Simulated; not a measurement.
# ZrS: a line through a two-coordinate scan, part 2 of 2

Aim: follow the energy of ZrS (Fm-3m, No. 225; 2 atoms in the cell) along one coordinate, length along [111] over the lengths across it, with the other held at volume per atom = 15.40 Å³.

DFT PBEsol, scalar-relativistic, plane waves, PAW.

## Step 7: The run at (15.40 Å³, 1.000)

The COD entry's cell or inner coordinates are ideal or old and differ from later refinements, so a difference from it is no clean test against experiment.

Contents of input.yaml:

```yaml
crystal:
  lattice:
    - [0.0, 2.4880496332, 2.4880496332]
    - [2.4880496332, 0.0, 2.4880496332]
    - [2.4880496332, 2.4880496332, 0.0]
  atoms:
    - { symbol: Zr, position: [0.0, 0.0, 0.0] }
    - { symbol: S, position: [0.5, 0.5, 0.5] }
basis:
  ecutwfc: 420
kpoints:
  mp_grid: { grid: [16, 16, 16] }
hamiltonian:
  xc: pbesol
  pseudopotentials: { kind: paw, paw: { folder: soft_1 } }
scf:
  occupations: { method: gaussian, width: 0.15 }
output:
  forces: true
  stress: true
  eigenvalues: true
```

On the command line:

```bash
$ dft run input.yaml --threads 1 --pin off --max-ram 2048MiB --backend cpu --events-out ev --progress --plain --runs-dir out
```

The program printed, cut to the lines that bear on the results:

```text
[...]
SCF converged after 7 iterations
Free energy (F): -5016.413447 eV
[...]
E sigma→0 (E₀):  -5016.408147 eV
Entropy (-TS):   -0.010600 eV (-5.300 meV/atom)
Fermi energy:    17.230988 eV
[...]
--- Forces (eV/Å), atoms counted from 1 ---
  atom   1  Zr    -0.00000000     0.00000000     0.00000000
  atom   2  S      0.00000000    -0.00000000     0.00000000
[...]
--- Stress (GPa, compression-positive) ---
       21.332572      -0.000000       0.000000
       -0.000000      21.332572       0.000000
        0.000000       0.000000      21.332572
  P = ⅓ Tr σ = 21.3326 GPa (213.326 kbar)
--- Band table (eV; the first three rows and the last of 145) ---
  k-point 0: bands = ["-32.2852", "-10.2856", "-10.2856", "-10.2856", "0.6805", "13.7411", "13.7411", "13.7411", "15.4756", "15.4756", "15.4756", "16.3315", "16.3315", "20.5126", "24.3819", "30.9391", "30.9391"]
[...]
```

Wall time 8.5 s (1 thread of Arm Neoverse N1, shared host); peak memory 0.33 GiB.

On the map this point reads 110 meV/atom.

## Step 8: A run with other settings

Changes to input.yaml since step 7:

```diff
@@ -8,4 +8,2 @@
     - { symbol: S, position: [0.5, 0.5, 0.5] }
-basis:
-  ecutwfc: 420
 kpoints:
@@ -14,3 +12,3 @@
   xc: pbesol
-  pseudopotentials: { kind: paw, paw: { folder: soft_1 } }
+  pseudopotentials: { kind: paw, source: jth }
 scf:
@@ -19,3 +17,3 @@
   forces: true
+  eigenvalues: true
   stress: true
-  eigenvalues: true
```

On the command line:

```bash
$ dft run input.yaml --threads 1 --pin off --max-ram 2048MiB --backend cpu --events-out ev --progress --plain --runs-dir out
```

The program printed:

```text
Error: inconsistent input (hamiltonian.pseudopotentials.source, hamiltonian.xc, hamiltonian.pseudopotentials.xc_functional): this build's library has no table of `source: jth` for `kind: paw` and the PBEsol files: it has one for `kind: paw` and the PBE files, or for `kind: paw` and the LDA files. Leave `source` out
```

It took 0.04 s on 1 thread of Arm Neoverse N1, shared host; peak memory 0.038 GiB.

## Step 9: What went wrong

The program refused the input before any cycle. Its message: «inconsistent input (hamiltonian.pseudopotentials.source, hamiltonian.xc ...»

Look at the input: hamiltonian.pseudopotentials.source is jth. The program refuses this combination of settings.

Fix: delete hamiltonian.pseudopotentials.source (the default then holds).

## Step 10: The run at (15.40 Å³, 1.062)

Changes to input.yaml since step 7:

```diff
@@ -2,5 +2,5 @@
   lattice:
-    - [0.0, 2.4880496332, 2.4880496332]
-    - [2.4880496332, 0.0, 2.4880496332]
-    - [2.4880496332, 2.4880496332, 0.0]
+    - [0.1015948013, 2.5398700313, 2.5398700313]
+    - [2.5398700313, 0.1015948013, 2.5398700313]
+    - [2.5398700313, 2.5398700313, 0.1015948013]
   atoms:
```

On the command line:

```bash
$ dft run input.yaml --threads 1 --pin off --max-ram 2048MiB --backend cpu --events-out ev --progress --plain --runs-dir out
```

The program printed, cut to the lines that bear on the results:

```text
[...]
SCF converged after 7 iterations
Free energy (F): -5016.397073 eV
[...]
E sigma→0 (E₀):  -5016.391075 eV
Entropy (-TS):   -0.011996 eV (-5.998 meV/atom)
Fermi energy:    17.200725 eV
[...]
--- Forces (eV/Å), atoms counted from 1 ---
  atom   1  Zr     0.00000000     0.00000000    -0.00000000
  atom   2  S      0.00000000     0.00000000    -0.00000000
[...]
--- Stress (GPa, compression-positive) ---
       21.371571      -1.339252      -1.339252
       -1.339252      21.371571      -1.339252
       -1.339252      -1.339252      21.371571
  P = ⅓ Tr σ = 21.3716 GPa (213.716 kbar)
--- Band table (eV; the first three rows and the last of 417) ---
  k-point 0: bands = ["-32.2908", "-10.3644", "-10.2484", "-10.2484", "0.6796", "13.4970", "13.8925", "13.8925", "14.9858", "15.7170", "15.7170", "16.3818", "16.3818", "20.5539", "24.4258", "30.8009", "30.8672"]
[...]
```

Wall time 23 s (1 thread of Arm Neoverse N1, shared host); peak memory 0.44 GiB.

On the map this point reads 119 meV/atom.

## Step 11: The run at (15.40 Å³, 1.129)

Changes to input.yaml since step 10:

```diff
@@ -2,5 +2,5 @@
   lattice:
-    - [0.1015948013, 2.5398700313, 2.5398700313]
-    - [2.5398700313, 0.1015948013, 2.5398700313]
-    - [2.5398700313, 2.5398700313, 0.1015948013]
+    - [0.205491018, 2.5949214597, 2.5949214597]
+    - [2.5949214597, 0.205491018, 2.5949214597]
+    - [2.5949214597, 2.5949214597, 0.205491018]
   atoms:
```

On the command line:

```bash
$ dft run input.yaml --threads 1 --pin off --max-ram 2048MiB --backend cpu --events-out ev --progress --plain --runs-dir out
```

The program printed, cut to the lines that bear on the results:

```text
[...]
SCF converged after 7 iterations
Free energy (F): -5016.354331 eV
[...]
E sigma→0 (E₀):  -5016.347697 eV
Entropy (-TS):   -0.013269 eV (-6.634 meV/atom)
Fermi energy:    17.171123 eV
[...]
--- Forces (eV/Å), atoms counted from 1 ---
  atom   1  Zr     0.00000000     0.00000000     0.00000000
  atom   2  S     -0.00000000    -0.00000000     0.00000000
[...]
--- Stress (GPa, compression-positive) ---
       21.489663      -2.242448      -2.242448
       -2.242448      21.489663      -2.242448
       -2.242448      -2.242448      21.489663
  P = ⅓ Tr σ = 21.4897 GPa (214.897 kbar)
--- Band table (eV; the first three rows and the last of 417) ---
  k-point 0: bands = ["-32.3017", "-10.4464", "-10.2053", "-10.2053", "0.6749", "13.2602", "14.1013", "14.1013", "14.5446", "15.9161", "15.9161", "16.5481", "16.5481", "20.6695", "24.5433", "30.4601", "30.6279"]
[...]
```

It took 25 s on 1 thread of Arm Neoverse N1, shared host; peak memory 0.44 GiB.

On the map this point reads 140 meV/atom.

## Step 12: Point (15.40 Å³, 1.200)

Changes to input.yaml since step 11:

```diff
@@ -2,5 +2,5 @@
   lattice:
-    - [0.205491018, 2.5949214597, 2.5949214597]
-    - [2.5949214597, 0.205491018, 2.5949214597]
-    - [2.5949214597, 2.5949214597, 0.205491018]
+    - [0.3115895126, 2.6531940663, 2.6531940663]
+    - [2.6531940663, 0.3115895126, 2.6531940663]
+    - [2.6531940663, 2.6531940663, 0.3115895126]
   atoms:
```

On the command line:

```bash
$ dft run input.yaml --threads 1 --pin off --max-ram 2048MiB --backend cpu --events-out ev --progress --plain --runs-dir out
```

The program printed, cut to the lines that bear on the results:

```text
Warning: <dir> the record states the generating functional pbe (its physics header spells it `PBE`), which answers neither for hamiltonian.xc's functional nor for the pbesol family's — results may be inconsistent (PPs are generated against a specific XC)
[...]
Warning: RAYON_NUM_THREADS=1 ignored (pool sized by the plan → 1); use --threads N
[...]
Pseudopotentials: kind: paw
Pseudopotential: Zr, paw, valence charge 12, recommended cutoff 420 eV (normal), <dir>
Pseudopotential: S, paw, valence charge 6, recommended cutoff 420 eV (normal), <dir>
Functional definition: PBEsol
[...]
Crystal: 2 atoms, lattice volume = 30.804 Å³
Basis set: ecut = 420 eV, 605 PW (Γ), exchange–correlation on 54×54×54 points (8 copies of the dense FFT grid, shifted against one another)
Bands: 13, of which v1, the nominal top of the filled ones, is band 9 counted from 1 (8 counted from 0)
Symmetry: 12 space group operations
Space group: R-3m (ITA 166), of the structure as read, at distance tolerance 3.1e-5 Å
k-points: 417 of 4096
[...]
SCF iter   1: F=—  HF=-5016.444946 eV  |F-HF|=—  |Δ(HF+E_count)|=         —  Δρ=3.25e-2  dr2=4.74e-1  ethr=3.10e-3  ⟨swp⟩=6.1  Hψ=75309  notcnv=0  defer=32
[...]
SCF iter   7: F=-5016.298252 eV  HF=-5016.298252 eV  |F-HF|=4.94e-10  |Δ(HF+E_count)|=   9.35e-9  Δρ=3.29e-6  dr2=2.30e-9  ethr=5.56e-10  ⟨swp⟩=10.0  Hψ=38034  notcnv=0
[...]
SCF converged after 7 iterations
Free energy (F): -5016.298252 eV
[...]
E sigma→0 (E₀):  -5016.291387 eV
Entropy (-TS):   -0.013730 eV (-6.865 meV/atom)
Fermi energy:    17.099775 eV
[...]
--- Forces (eV/Å), atoms counted from 1 ---
  atom   1  Zr    -0.00000000     0.00000000     0.00000000
  atom   2  S      0.00000000     0.00000000     0.00000000
[...]
--- Stress (GPa, compression-positive) ---
       21.646436      -2.387440      -2.387440
       -2.387440      21.646436      -2.387440
       -2.387440      -2.387440      21.646436
  P = ⅓ Tr σ = 21.6464 GPa (216.464 kbar)
--- Band table (eV; the first three rows and the last of 417) ---
  k-point 0: bands = ["-32.3099", "-10.5189", "-10.1501", "-10.1501", "0.6610", "13.0286", "14.1604", "14.3638", "14.3638", "16.0789", "16.0789", "16.8235", "16.8235", "20.8493", "24.7152", "29.9481", "30.2895"]
[...]
```

Run time: 23 s. Hardware: 1 thread of Arm Neoverse N1, shared host; peak memory 0.44 GiB.

That is 168 meV/atom from the zero.

## Step 13: Results

What follows sums up all 2 parts.

| length along [111] over the lengths across it, relative to the cubic cell | step | energy (meV/atom) | slope (meV/atom per unit) | pressure (GPa) |
| --- | --- | --- | --- | --- |
| 0.834 | 3 | 176 | −749 | 20.99 |
| 0.886 | 4 | 141 | −544 | 21.25 |
| 0.941 | 5 | 119 | −273 | 21.34 |
| 1.000 | 7 | 110 | 0 | 21.33 |
| 1.062 | 10 | 119 | 242 | 21.37 |
| 1.129 | 11 | 140 | 382 | 21.49 |
| 1.200 | 12 | 168 | 383 | 21.65 |

Energies count from the relaxed crystal. Slopes come from the forces (and the stress, where the cell changes), not from differences of energies.

```
                                                                                             run       outcome
                    step 6, run with scf.algorithm direct_min, ecutwfc left out (against step 5)  0.0 meV/atom
step 8, run with pseudopotentials.source jth, ecutwfc left out, folder left out (against step 7)       refused
```

In words: Along the line the energy is lowest at 1.000, 110 meV/atom from the zero. A fit to energies and slopes at the lowest point and its two neighbours puts the minimum at 1.0000, with a curvature of about 4700 meV/atom per (unit)². The highest point computed, at 0.834, lies 65 meV/atom above the lowest. This is one cut through a surface in two coordinates; the map's lowest point lies off it.
